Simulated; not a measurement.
# LaHg2: stress in a strained cell

LaHg2 is deformed so: equal xx and yy strain of +1 %. What stress and forces result, by LAPW, PAW and all-electron datasets made for the crystal?

Computed with an electronic-structure code (DFT PBEsol, scalar-relativistic, unless a step's input says otherwise).

2 further runs of the same task are left out: 2 that didn't finish. Runs told in other sessions of the task aren't counted.

**1. Starting point**

Symmetry: P-3m1, No. 164, trigonal system. The conventional cell has a = 4.960 Å, b = 4.960 Å, c = 3.650 Å, α = 90.00°, β = 90.00°, γ = 120.00°. Around La (site symmetry -3m) lie 12 Hg at 3.30 to 3.50 Å and 2 La at 3.65 Å. Hg (site symmetry 3m) has 3 Hg at 2.89 Å and 3 La at 3.30 Å in its first shell of neighbours.

Structure file:

```cif
data_structure
_symmetry_space_group_name_H-M 'P 1'
_symmetry_Int_Tables_number 1
_cell_length_a 4.9600
_cell_length_b 4.9600
_cell_length_c 3.6500
_cell_angle_alpha 90.000
_cell_angle_beta 90.000
_cell_angle_gamma 120.000
_cell_volume 77.77
loop_
_atom_site_label
_atom_site_type_symbol
_atom_site_fract_x
_atom_site_fract_y
_atom_site_fract_z
_atom_site_occupancy
La1 La 0.00000 0.00000 0.00000 1
Hg1 Hg 0.33333 0.66667 0.45000 1
Hg2 Hg 0.66667 0.33333 0.55000 1
```

Atoms are numbered in the order of the input: La1, Hg2, Hg3.

**2. The deformed structure**

Space group P-3m1 before, P-3m1 after.

**3. LAPW, all electrons**

Input file input.yaml:

```yaml
crystal:
  lattice:
    - [5.0096017482, 0.0, 0.0]
    - [-2.504800874, 4.3384423767, 0.0]
    - [0.0, 0.0, 3.65]
  atoms:
    - { symbol: La, position: [0.0, 0.0, 0.0] }
    - { symbol: Hg, position: [0.3333333333, 0.6666666667, 0.45] }
    - { symbol: Hg, position: [0.6666666667, 0.3333333333, 0.55] }
kpoints:
  mp_grid: { grid: [10, 10, 11] }
  band_path:
    path:
      - [0.0, 0.0, 0.0]
      - [0.5, 0.0, 0.0]
      - [0.3333333333, 0.3333333333, 0.0]
      - [0.0, 0.0, 0.0]
      - [0.0, 0.0, 0.5]
      - [0.5, 0.0, 0.5]
      - [0.3333333333, 0.3333333333, 0.5]
      - [0.0, 0.0, 0.5]
      - [0.5, 0.0, 0.5]
    npoints: 5
scf:
  occupations: { method: fermi_dirac, width: 0.03 }
hamiltonian:
  xc: pbesol
  pseudopotentials: { kind: all_electron, lapw: { basis_error: 0.0005 } }
output:
  forces: true
  stress: true
  eigenvalues: true
```

Launch:

```
$ dft run input.yaml --threads 1 --pin off --max-ram 4096MiB --backend cpu --events-out ev --progress --plain --runs-dir out
```

What it wrote (excerpt; [...] marks lines left out):

```text
LAPW: plane waves up to 8.272 Å⁻¹, error target 5.0e-4 eV per atom; small_component_spin mean_spin; La in spheres of 1.458 Å, 29 of its electrons in bands, Dirac shells []; Hg in spheres of 1.458 Å, 44 of its electrons in bands, Dirac shells []
[...]
Pseudopotentials: kind: all_electron
Pseudopotential: La, LAPW, valence charge 29, Koelling and Harmon's equation, gaussian nucleus
Pseudopotential: Hg, LAPW, valence charge 44, Koelling and Harmon's equation, gaussian nucleus
Functional definition: PBEsol
[...]
Crystal: 3 atoms, lattice volume = 79.329 Å³
Basis set: ecut = 260.69411888021057 eV, 765 PW (Γ), exchange–correlation at level 2
Bands: 71, of which v1, the nominal top of the filled ones, is band 59 counted from 1 (58 counted from 0)
Symmetry: 12 space group operations
Space group: P-3m1 (ITA 164), of the structure as read, at distance tolerance 4.3e-5 Å
k-points: 124 of 1100
[...]
SCF iter   1: F=—  HF=-1298391.013644 eV  |F-HF|=—  |Δ(HF+E_count)|=         —  Δρ=2.93e-2  dr2=2.09e0  ethr=1.78e-3  ⟨swp⟩=2.0  Hψ=52452  notcnv=0
[...]
the basis was enlarged: its passes take 79.5 KiB over the memory plan, 1 of 1 planned eigensolver slots
[...]
SCF iter   9: F=-1298389.961344 eV  HF=-1298389.961344 eV  |F-HF|=1.56e-8  |Δ(HF+E_count)|=   2.23e-7  Δρ=7.99e-6  dr2=3.23e-8  ethr=4.39e-10  ⟨swp⟩=3.0  Hψ=26242  notcnv=0
[...]
NSCF: frozen V_eff on 41 k-points
SCF converged after 9 iterations
Free energy (F): -1298389.961344 eV
[...]
E sigma→0 (E₀):  -1298389.957481 eV
Entropy (-TS):   -0.007725 eV (-2.575 meV/atom)
Fermi energy:    17.514420 eV
[...]
--- Forces (eV/Å), atoms counted from 1 ---
  atom   1  La     0.00000000    -0.00000000    -0.00000000
  atom   2  Hg    -0.00000000     0.00000000     0.27647080
  atom   3  Hg     0.00000000    -0.00000000    -0.27647080
[...]
--- Stress (GPa, compression-positive) ---
       -2.012159       0.000000       0.000000
        0.000000      -2.012159      -0.000000
        0.000000      -0.000000      -2.363894
  P = ⅓ Tr σ = -2.1294 GPa (-21.294 kbar)
--- Band table (eV; the first three rows and the last of 124) ---
[...]
```

Wall time 5.2 min (1 thread of Arm Neoverse N1, shared host); peak memory 1.2 GiB.

This run gives: pressure -2.13 GPa; no gap; largest force 0.276 eV/Å.

**4. PAW with frozen cores**

Input file input.yaml:

```yaml
crystal:
  lattice:
    - [5.0096017482, 0.0, 0.0]
    - [-2.504800874, 4.3384423767, 0.0]
    - [0.0, 0.0, 3.65]
  atoms:
    - { symbol: La, position: [0.0, 0.0, 0.0] }
    - { symbol: Hg, position: [0.3333333333, 0.6666666667, 0.45] }
    - { symbol: Hg, position: [0.6666666667, 0.3333333333, 0.55] }
kpoints:
  mp_grid: { grid: [10, 10, 11] }
scf:
  occupations: { method: fermi_dirac, width: 0.03 }
hamiltonian:
  xc: pbesol
  pseudopotentials: { kind: paw }
output:
  forces: true
  stress: true
  eigenvalues: true
  efg: { contact_densities: true }
```

Launch:

```
$ dft run input.yaml --threads 1 --pin off --max-ram 4096MiB --backend cpu --events-out ev --progress --plain --runs-dir out
```

What it wrote (excerpt; [...] marks lines left out):

```text
La, Hg: output.efg is read without spin–orbit coupling, which moves field gradients at and beside such atoms by some per cent and up to a factor of two; PAW files take it under magnetization.noncollinear and magnetization.spin_orbit
[...]
Pseudopotentials: kind: paw
Pseudopotential: La, paw, valence charge 11, recommended cutoff 420 eV (normal)
Pseudopotential: Hg, paw, valence charge 20, recommended cutoff 420 eV (normal)
[... 1 set-up line as earlier in the session ...]
[...]
Crystal: 3 atoms, lattice volume = 79.329 Å³
Basis set: ecut = 420 eV, 1555 PW (Γ), exchange–correlation on 72×72×50 points (8 copies of the dense FFT grid, shifted against one another)
Bands: 31, of which v1, the nominal top of the filled ones, is band 26 counted from 1 (25 counted from 0)
[... 2 set-up lines as earlier in the session ...]
k-points: 124 of 1100
[...]
  atom   1  La     0.00000000     0.00000000     0.00000000
  atom   2  Hg    -0.00000000     0.00000000     0.27667656
  atom   3  Hg     0.00000000    -0.00000000    -0.27667656
[...]
--- Stress (GPa, compression-positive) ---
       -2.026016       0.000000       0.000000
        0.000000      -2.026016      -0.000000
        0.000000      -0.000000      -2.376794
  P = ⅓ Tr σ = -2.1429 GPa (-21.429 kbar)
--- PAW observables at the nuclei: V_zz in 10²¹ V/m², potentials from the cell's mean, atoms counted from 1 ---
  atom   1  La V_zz =    +7.651532   η = 0.0000   by run symmetry: allowed
            electrostatic potential = -9879.445806 V   contact ρ = 2244031.034856 e/Å³
  atom   2  Hg V_zz =   +23.071488   η = 0.0000   by run symmetry: allowed
            electrostatic potential = -16794.927371 V   contact ρ = 14111818.810602 e/Å³
  atom   3  Hg V_zz =   +23.071488   η = 0.0000   by run symmetry: allowed
            electrostatic potential = -16794.927371 V   contact ρ = 14111818.810602 e/Å³
--- Band table (eV; the first three rows and the last of 124) ---
[...]
```

Wall time 32 s (1 thread of Arm Neoverse N1, shared host); peak memory 0.57 GiB.

This run gives: pressure -2.14 GPa; no gap; largest force 0.277 eV/Å; Vzz La1 7.65 (η = 0.00), Hg2 23.07 (η = 0.00) (10²¹ V/m²).

**5. Datasets made for this crystal**

Changes to input.yaml since step 4:

```diff
@@ -15,3 +15,3 @@
   xc: pbesol
-  pseudopotentials: { kind: paw }
+  pseudopotentials: { kind: all_electron, datasets: crystal }
 output:
```

Launch:

```
$ dft run input.yaml --threads 1 --pin off --max-ram 4096MiB --backend cpu --events-out ev --progress --plain --runs-dir out
```

What it wrote (excerpt; [...] marks lines left out):

```text
[...]
band count auto-derived: 30 (N_el = 35.0; filled up to band 18; 22 by the electrons, moments and atoms)
La, Hg: output.efg is read without spin–orbit coupling, which moves field gradients at and beside such atoms by some per cent and up to a factor of two; PAW files take it under magnetization.noncollinear and magnetization.spin_orbit
[...]
[... 1 set-up line as earlier in the session ...]
Pseudopotential: La, paw, valence charge 11, recommended cutoff 260 eV (normal), Koelling and Harmon's equation, gaussian nucleus
Pseudopotential: Hg, paw, valence charge 12, recommended cutoff 260 eV (normal), Koelling and Harmon's equation, gaussian nucleus
[... 1 set-up line as earlier in the session ...]
[...]
Crystal: 3 atoms, lattice volume = 79.329 Å³
Basis set: ecut = 260 eV, 765 PW (Γ), exchange–correlation on 54×54×40 points (8 copies of the dense FFT grid, shifted against one another)
[...]
  atom   2  Hg    -0.00000000     0.00000000     0.27626541
  atom   3  Hg     0.00000000    -0.00000000    -0.27626541
[...]
--- Stress (GPa, compression-positive) ---
       -2.009656       0.000000       0.000000
        0.000000      -2.009656      -0.000000
        0.000000      -0.000000      -2.363684
  P = ⅓ Tr σ = -2.1277 GPa (-21.277 kbar)
--- PAW observables at the nuclei: V_zz in 10²¹ V/m², potentials from the cell's mean, atoms counted from 1 ---
  atom   1  La V_zz =    +7.642504   η = 0.0000   by run symmetry: allowed
            electrostatic potential = -9877.276186 V   contact ρ = 2243579.525684 e/Å³
  atom   2  Hg V_zz =   +22.904116   η = 0.0000   by run symmetry: allowed
            electrostatic potential = -16791.866230 V   contact ρ = 14102844.920074 e/Å³
  atom   3  Hg V_zz =   +22.904116   η = 0.0000   by run symmetry: allowed
            electrostatic potential = -16791.866230 V   contact ρ = 14102844.920074 e/Å³
--- Band table (eV; the first three rows and the last of 124) ---
[... band rows left out ...]
[...]
```

Run time: 74 s. Hardware: 1 thread of Arm Neoverse N1, shared host; peak memory 0.97 GiB.

Read from it: pressure -2.13 GPa; no gap; largest force 0.276 eV/Å; Vzz La1 7.64 (η = 0.00), Hg2 22.90 (η = 0.00) (10²¹ V/m²).

**6. Side by side**

Stress (GPa, compression positive):

```
          method     xx     yy     zz    yz    xz    xy
            LAPW  -2.01  -2.01  -2.36  0.00  0.00  0.00
             PAW  -2.03  -2.03  -2.38  0.00  0.00  0.00
crystal datasets  -2.01  -2.01  -2.36  0.00  0.00  0.00
```

Forces (eV/Å):

```
atom  LAPW x  LAPW y  LAPW z  PAW x  PAW y   PAW z  crystal datasets x  crystal datasets y  crystal datasets z
 La1   0.000   0.000   0.000  0.000  0.000   0.000               0.000               0.000               0.000
 Hg2   0.000   0.000   0.276  0.000  0.000   0.277               0.000               0.000               0.276
 Hg3   0.000   0.000  -0.276  0.000  0.000  -0.277               0.000               0.000              -0.276
```

| method | pressure (GPa) | largest force (eV/Å) | Vzz La1 (10²¹ V/m²) | Vzz Hg2 (10²¹ V/m²) | SCF cycles, by the record's count |
| --- | --- | --- | --- | --- | --- |
| LAPW | -2.13 | 0.276 | – | – | 9 |
| PAW | -2.14 | 0.277 | 7.65 | 23.07 | 6 |
| crystal datasets | -2.13 | 0.276 | 7.64 | 22.90 | 10 |

**7. What came out**

```
                                 quantity                                              value
                                 pressure  LAPW -2.13, PAW -2.14, crystal datasets -2.13 GPa
largest shear or deviatoric stress (LAPW)                                           0.23 GPa
```

In words: The largest part of the stress beyond the pressure is 0.23 GPa in size, in the zz component; the atoms are carried along and not relaxed. No run of the undeformed cell stands beside it, so pressure and stress hold what the given cell had before the change, as far as its symmetry allows. PAW: stress within 0.02 GPa of LAPW, forces within 1 meV/Å. Crystal datasets: stress within 0.01 GPa of LAPW, forces within 1 meV/Å. Spin-orbit coupling is left out, though the cell holds Hg; in elements this heavy it can shift bands and gaps by tenths of an eV.
